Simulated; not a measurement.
# BiTe: a trial structure relaxed, part 4 of 4

Where does BiTe go from the start given, structure reported for this formula (P-3m1, No. 164)?

DFT PBE, scalar-relativistic, plane waves, PAW. Earlier steps stand in the parts before.

### Step 6. Changed: mp_grid.shift [0.5, 0.5, 0.5]

Input file input.yaml:

```yaml
crystal:
  lattice:
    - [4.4805726702, 0.0, 0.0]
    - [-2.2402863351, 3.8802897559, 0.0]
    - [0.0, 0.0, 25.0728046374]
  atoms:
    - { symbol: Bi, position: [0.0, 0.0, 0.1296816307] }
    - { symbol: Bi, position: [0.0, 0.0, 0.8703183693] }
    - { symbol: Bi, position: [0.3333333333, 0.6666666667, 0.291875247] }
    - { symbol: Bi, position: [0.6666666667, 0.3333333333, 0.708124753] }
    - { symbol: Bi, position: [0.6666666667, 0.3333333333, 0.4666611513] }
    - { symbol: Bi, position: [0.3333333333, 0.6666666667, 0.5333388487] }
    - { symbol: Te, position: [0.3333333333, 0.6666666667, 0.0620399727] }
    - { symbol: Te, position: [0.6666666667, 0.3333333333, 0.9379600273] }
    - { symbol: Te, position: [0.6666666667, 0.3333333333, 0.2113406327] }
    - { symbol: Te, position: [0.3333333333, 0.6666666667, 0.7886593673] }
    - { symbol: Te, position: [0.0, 0.0, 0.3605846352] }
    - { symbol: Te, position: [0.0, 0.0, 0.6394153648] }
basis:
  ecutwfc: 420
kpoints:
  mp_grid: { grid: [12, 12, 2], shift: [0.5, 0.5, 0.5] }
hamiltonian:
  xc: pbe
scf:
  occupations: { method: gaussian, width: 0.1 }
output:
  forces: true
  eigenvalues: true
  stress: true
```

The run is started by

```sh
dft run input.yaml --threads 4 --pin off --max-ram 10240MiB --backend cpu --events-out ev --progress --plain --runs-dir out
```

Output, cut to the lines that bear on the results:

```text
Warning: crystal.symmetry: narrowed to the stabiliser of the k-point mesh — unitary ops 12 → 4; excluded 8 operations that carry a point of the 12×12×2 mesh (shift [0.5, 0.5, 0.5]) off the mesh (the run samples exactly the mesh kpoints.mp_grid names, as under crystal.symmetry.detect: [...]
Warning: RAYON_NUM_THREADS=4 ignored (pool sized by the plan → 4); use --threads N
[...]
Pseudopotentials: kind: paw
Pseudopotential: Bi, paw, valence charge 15, recommended cutoff 420 eV (normal), Bi.paw
Pseudopotential: Te, paw, valence charge 16, recommended cutoff 420 eV (normal), Te.paw
[...]
  atom   2  Bi    -0.00145175     0.00083817    -0.00703673
  atom   3  Bi    -0.00119335     0.00068898    -0.00086476
  atom   4  Bi     0.00119335    -0.00068898     0.00086476
  atom   5  Bi     0.00150373    -0.00086818    -0.00798333
  atom   6  Bi    -0.00150373     0.00086818     0.00798333
  atom   7  Te    -0.00120723     0.00069699    -0.00469377
  atom   8  Te     0.00120723    -0.00069699     0.00469377
[...]
--- Stress (GPa, compression-positive) ---
       -0.007333       0.011529       0.004033
        0.011529       0.005980      -0.002328
        0.004033      -0.002328       0.007904
  P = ⅓ Tr σ = 0.0022 GPa (0.022 kbar)
--- Band table (eV; the first three rows and the last of 78) ---
[...]
```

Run time: 63 s. Hardware: 4 threads of Arm Neoverse V1, shared host; peak memory 2.8 GiB.

```tsv
run	ending	energy change	pressure (GPa)	gap (eV)	force (eV/Å)	cycles	time
step 5	converged	0	0.0	0.00	0.01	-	1.9 min
variant	converged	+0.3 meV/atom	0.0	0.00	0.01	10	63 s
```

Changing the k-point mesh leaves the energy as it was (+0.3 meV/atom).

### Step 7. Results

This closing draws on all 4 parts. Changes of volume or cell count from the first structure of part 1.

Formation energies count from the elements, computed with the same settings in runs not shown here.

```
                          quantity                                                                        value
                              cell  a = 4.481 Å, b = 4.481 Å, c = 25.073 Å, α = 90.00°, β = 90.00°, γ = 120.00°
                       space group                                                              P-3m1 (No. 164)
                            volume                                                                36.33 Å³/atom
                   gap on the mesh                                                                 none (metal)
formation energy from the elements                                                               -0.201 eV/atom
```

What this shows: The space group stayed P-3m1, and from the first guess the volume went from 33.94 to 36.33 Å³/atom. With -0.20 eV/atom it lies under the elements, which doesn't yet make it stable against other compounds of them. These runs have no spin-orbit coupling; with Bi, Te it would split and shift bands. Layers here are held mostly by dispersion, which this level lacks, so their spacing and the stiffness across them are unreliable there.
